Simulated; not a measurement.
**CH6BNSi: single points with varied inputs**

How do the results and run time of CH6BNSi respond when the settings are drawn wide?

The runs use an electronic-structure code, Gaussian basis; the settings change from run to run.

## Step 1: The geometry

An earlier PBE0-D4 in a triple-zeta def2 set relaxation fixed the geometry.

SMILES `[SiH3]C1BN1`, 10 atoms, charge 0, spin multiplicity 1.

Atoms are counted from 1 here; the program's logs count them from 0.

Bond lengths: Si1–C2 1.863 Å, Si1–H5 1.492 Å, Si1–H6 1.489 Å, Si1–H7 1.488 Å, C2–B3 1.572 Å, C2–N4 1.485 Å, C2–H8 1.093 Å, B3–N4 1.339 Å, B3–H9 1.182 Å, N4–H10 1.002 Å. Angles: C2–Si1–H5 112.4°, C2–Si1–H6 109.5°, C2–Si1–H7 109.9°, H5–Si1–H6 107.6°, H5–Si1–H7 107.9°, H6–Si1–H7 109.4°, Si1–C2–B3 121.7°, Si1–C2–N4 119.5°, Si1–C2–H8 115.8°, B3–C2–N4 51.9°, B3–C2–H8 118.0°, N4–C2–H8 114.4°, C2–B3–N4 60.7°, C2–B3–H9 153.7°, N4–B3–H9 145.6°, C2–N4–B3 67.4°, C2–N4–H10 133.9°, B3–N4–H10 157.0°.

## Step 2: wB97/pcseg-2

This run has atoms shaken by 0.15 Å, density fitting with def2-universal-jkfit, finite nuclei.

in.yaml reads:

```yaml
crystal:
  periodic: [false, false, false]
  atoms:
    - {symbol: Si, position_ang: [-1.018369, 0.882019, -0.761470]}
    - {symbol: C, position_ang: [0.432831, 0.020152, -0.079972]}
    - {symbol: B, position_ang: [1.286761, -0.459764, 1.088220]}
    - {symbol: N, position_ang: [0.865994, -1.177150, 0.284255]}
    - {symbol: H, position_ang: [-1.637393, -0.225203, -1.674935]}
    - {symbol: H, position_ang: [-1.932115, 0.295526, 0.691419]}
    - {symbol: H, position_ang: [-1.005887, 2.417630, -0.633699]}
    - {symbol: H, position_ang: [1.409558, 0.354480, -0.767748]}
    - {symbol: H, position_ang: [1.432635, 0.011928, 2.210122]}
    - {symbol: H, position_ang: [0.679378, -2.365640, -0.155130]}
basis:
  gaussian: {orbitals: pcseg-2, fitting: {mean_field: def2-universal-jkfit}, nuclear_model: gaussian}
hamiltonian: {xc: {name: wB97}}
output: {forces: true}
```

Launch:

```
$ dft run in.yaml --threads 2 --pin off --events-out ev --progress --plain --max-ram 4352MiB
```

What it wrote:

```text
Functional definition: wB97
  name "wB97"
  cite "Chai & Head-Gordon, J. Chem. Phys. 128, 084106 (2008) doi:10.1063/1.2834918"
  cite "Becke, J. Chem. Phys. 107, 8554 (1997) doi:10.1063/1.475007"
  parameter omega = 0.4/bohr
  parameter cx1 = 1.13116
  parameter cx2 = -2.74915
  parameter cx3 = 12.0900
  parameter cx4 = -5.71642
  parameter css1 = -2.55352
  parameter css2 = 11.8926
  parameter css3 = -26.9452
  parameter css4 = 17.0927
  parameter cos1 = 3.99051
  parameter cos2 = -17.0066
  parameter cos3 = 1.07292
  parameter cos4 = 8.88211
  # The coefficients of nought are those of the uniform gas.
  exchange = spin_sum(e_x_unif_sr(omega)*poly(b97_u_x, 1, cx1, cx2, cx3, cx4)) + exact_x_lr(omega)
  correlation = spin_sum(e_c_pw_same_spin*poly(b97_u_same, 1, css1, css2, css3, css4))
      + integral(e_c_pw_opposite_spin*poly(b97_u_opposite, 1, cos1, cos2, cos3, cos4))
463 factors; integrals over basis functions are off by at most 1.4e0 eV
463 factors; integrals over basis functions are off by at most 1.1e-4 eV
mean field evaluation 1: about -11165.0360 eV, gradient 5.9e1 eV
mean field evaluation 2: about -11165.3738 eV, gradient 5.8e1 eV
mean field evaluation 4: about -11172.6153 eV, gradient 2.4e0 eV
mean field evaluation 8: about -11172.6293 eV, gradient 5.1e-2 eV
mean field evaluation 16: about -11172.6293 eV, gradient 2.3e-5 eV
mean field -11172.62931287 eV, -410.5865541680 hartree, gradient 2.3e-5 eV, S^2 0.000000; 0 other end points of the search recorded, 0 dependent functions left out
the calculation of the forces begins
reference -11172.62929713 eV, -410.5865535894 hartree; 19, 19 occupied and 189, 189 virtual orbitals, 463 factors
Total energy: -11172.62929713 eV, -410.5865535894 hartree
Atom 0 at    -1.018369     0.882019    -0.761470 Å, force    -2.551608    -2.979877     4.429939 eV/Å
Atom 1 at     0.432831     0.020152    -0.079972 Å, force     4.330409     6.394826    -5.514575 eV/Å
Atom 2 at     1.286761    -0.459764     1.088220 Å, force     3.684119    10.646512    13.618023 eV/Å
Atom 3 at     0.865994    -1.177150     0.284255 Å, force    -5.633858   -20.632975   -10.440438 eV/Å
Atom 4 at    -1.637393    -0.225203    -1.674935 Å, force     0.378236     1.796571    -0.229083 eV/Å
Atom 5 at    -1.932115     0.295526     0.691419 Å, force     0.584398     1.347288    -2.206739 eV/Å
Atom 6 at    -1.005887     2.417630    -0.633699 Å, force     0.056124    -1.212084    -0.863612 eV/Å
Atom 7 at     1.409558     0.354480    -0.767748 Å, force    -2.517639     0.594057     0.205784 eV/Å
Atom 8 at     1.432635     0.011928     2.210122 Å, force     0.860463    -0.920198    -0.813240 eV/Å
Atom 9 at     0.679378    -2.365640    -0.155130 Å, force     0.809355     4.965879     1.813941 eV/Å
Dipole moment:     0.256260    -0.119569    -0.344435 e Å
```

It took 7 s on 2 threads of Arm Neoverse V2, shared host; peak memory 0.39 GiB.

Largest force 23.800 eV/Å, dipole 2.14 D.

## Step 3: r2SCAN0/cc-pVTZ

Options: D4 dispersion.

in.yaml reads:

```yaml
crystal:
  periodic: [false, false, false]
  atoms:
    - {symbol: Si, position_ang: [-1.120018, 0.712525, -0.532170]}
    - {symbol: C, position_ang: [0.617107, 0.095402, -0.261093]}
    - {symbol: B, position_ang: [1.127533, -0.340565, 1.160578]}
    - {symbol: N, position_ang: [0.832980, -1.280684, 0.253828]}
    - {symbol: H, position_ang: [-1.774962, 0.070749, -1.709310]}
    - {symbol: H, position_ang: [-1.949274, 0.408503, 0.667075]}
    - {symbol: H, position_ang: [-1.105551, 2.183110, -0.761881]}
    - {symbol: H, position_ang: [1.358665, 0.426010, -0.992726]}
    - {symbol: H, position_ang: [1.497711, -0.131805, 2.263739]}
    - {symbol: H, position_ang: [0.598908, -2.194345, -0.085040]}
basis:
  gaussian: {orbitals: cc-pVTZ}
hamiltonian: {xc: {name: r2SCAN0}, dispersion: d4}
output: {forces: true}
```

Same command.

What it wrote:

```text
Functional definition: r2SCAN0
  name "r2SCAN0"
  cite "Bursch, Neugebauer, Ehlert & Grimme, J. Chem. Phys. 156, 134105 (2022) doi:10.1063/5.0086040"
  cite "Furness, Kaplan, Ning, Perdew & Sun, J. Phys. Chem. Lett. 11, 8208 (2020) doi:10.1021/acs.jpclett.0c02405"
  cite "Furness, Kaplan, Ning, Perdew & Sun, J. Phys. Chem. Lett. 11, 9248 (2020) doi:10.1021/acs.jpclett.0c03077"
  parent r2scan
  parameter a = 0.25
  parameter k0 = 0.174
  parameter k1 = 0.065
  parameter a1 = 4.9479
  exchange = (1 - a)*r2scan_x(k0 = k0, k1 = k1, a1 = a1) + a*exact_x
  correlation = r2scan_c
1207 factors; their error is unknown
mean field evaluation 1: about -11170.0258 eV, gradient 5.3e1 eV
mean field evaluation 2: about -11164.3389 eV, gradient 7.1e1 eV
mean field evaluation 4: about -11175.8155 eV, gradient 4.4e0 eV
mean field evaluation 8: about -11175.8599 eV, gradient 3.7e-2 eV
mean field evaluation 16: about -11175.8859 eV, gradient 1.5e-5 eV
mean field -11175.88590696 eV, -410.7062317932 hartree, gradient 1.6e-5 eV, S^2 0.000000; 0 other end points of the search recorded, 0 dependent functions left out
the calculation of the forces begins
reference -11175.88591753 eV, -410.7062321817 hartree; 19, 19 occupied and 189, 189 virtual orbitals, 1207 factors
Total energy: -11175.93805587 eV, -410.7081482305 hartree
Atom 0 at    -1.120018     0.712525    -0.532170 Å, force    -0.054091     0.010996    -0.009041 eV/Å
Atom 1 at     0.617107     0.095402    -0.261093 Å, force     0.118968     0.053138    -0.039226 eV/Å
Atom 2 at     1.127533    -0.340565     1.160578 Å, force    -0.011172    -0.056194    -0.055328 eV/Å
Atom 3 at     0.832980    -1.280684     0.253828 Å, force    -0.016088    -0.114612     0.044766 eV/Å
Atom 4 at    -1.774962     0.070749    -1.709310 Å, force     0.032090     0.032362     0.059732 eV/Å
Atom 5 at    -1.949274     0.408503     0.667075 Å, force     0.041763     0.016138    -0.058868 eV/Å
Atom 6 at    -1.105551     2.183110    -0.761881 Å, force    -0.002747    -0.076210     0.012235 eV/Å
Atom 7 at     1.358665     0.426010    -0.992726 Å, force    -0.108108    -0.063438     0.119567 eV/Å
Atom 8 at     1.497711    -0.131805     2.263739 Å, force    -0.049092    -0.027475    -0.140642 eV/Å
Atom 9 at     0.598908    -2.194345    -0.085040 Å, force     0.048477     0.225294     0.066805 eV/Å
Dipole moment:     0.120499    -0.256142    -0.030437 e Å
```

Run time: 7.5 s. Hardware: 2 threads of Arm Neoverse V2, shared host; peak memory 0.49 GiB.

Largest force 0.240 eV/Å, dipole 1.37 D.

## Step 4: r2SCAN50/aug-cc-pVDZ

This run has coordinates scaled by 0.96, D3(BJ) dispersion, high accuracy.

in.yaml reads:

```yaml
crystal:
  periodic: [false, false, false]
  atoms:
    - {symbol: Si, position_ang: [-1.075217, 0.684024, -0.510883]}
    - {symbol: C, position_ang: [0.592423, 0.091586, -0.250649]}
    - {symbol: B, position_ang: [1.082431, -0.326942, 1.114155]}
    - {symbol: N, position_ang: [0.799661, -1.229457, 0.243675]}
    - {symbol: H, position_ang: [-1.703963, 0.067919, -1.640938]}
    - {symbol: H, position_ang: [-1.871303, 0.392163, 0.640392]}
    - {symbol: H, position_ang: [-1.061329, 2.095786, -0.731406]}
    - {symbol: H, position_ang: [1.304319, 0.408969, -0.953017]}
    - {symbol: H, position_ang: [1.437803, -0.126532, 2.173189]}
    - {symbol: H, position_ang: [0.574952, -2.106571, -0.081638]}
basis:
  gaussian: {orbitals: aug-cc-pVDZ}
hamiltonian: {xc: {name: r2SCAN50}, dispersion: d3bj}
accuracy: high
```

The command is unchanged.

What it wrote:

```text
Warning: the engine holds no damping parameters fitted to this dispersion correction and functional, so the run takes those fitted to r2scan50 beside the three-body term, which d3bj leaves out (hamiltonian.dispersion, under Limitations)
Functional definition: r2SCAN50
  name "r2SCAN50"
  cite "Bursch, Neugebauer, Ehlert & Grimme, J. Chem. Phys. 156, 134105 (2022) doi:10.1063/5.0086040"
  cite "Furness, Kaplan, Ning, Perdew & Sun, J. Phys. Chem. Lett. 11, 8208 (2020) doi:10.1021/acs.jpclett.0c02405"
  cite "Furness, Kaplan, Ning, Perdew & Sun, J. Phys. Chem. Lett. 11, 9248 (2020) doi:10.1021/acs.jpclett.0c03077"
  parent r2scan
  parameter a = 0.5
  parameter k0 = 0.174
  parameter k1 = 0.065
  parameter a1 = 4.9479
  exchange = (1 - a)*r2scan_x(k0 = k0, k1 = k1, a1 = a1) + a*exact_x
  correlation = r2scan_c
2931 factors; integrals over basis functions are off by at most 3.6e-9 eV
mean field evaluation 1: about -11167.2246 eV, gradient 5.4e1 eV
mean field evaluation 2: about -11166.8771 eV, gradient 5.5e1 eV
mean field evaluation 4: about -11173.6589 eV, gradient 2.7e0 eV
mean field evaluation 8: about -11173.8910 eV, gradient 1.5e-1 eV
mean field evaluation 16: about -11173.8911 eV, gradient 3.9e-5 eV
mean field -11173.89109454 eV, -410.6329237889 hartree, gradient 4.7e-8 eV, S^2 0.000000; 0 other end points of the search recorded, 0 dependent functions left out
reference -11173.89109869 eV, -410.6329239415 hartree; 19, 19 occupied and 131, 131 virtual orbitals, 2931 factors
Total energy: -11173.96018003 eV, -410.6354626340 hartree
```

Wall time 21 s (2 threads of Arm Neoverse V2, shared host); peak memory 0.76 GiB.

[end of part 1 of 2]
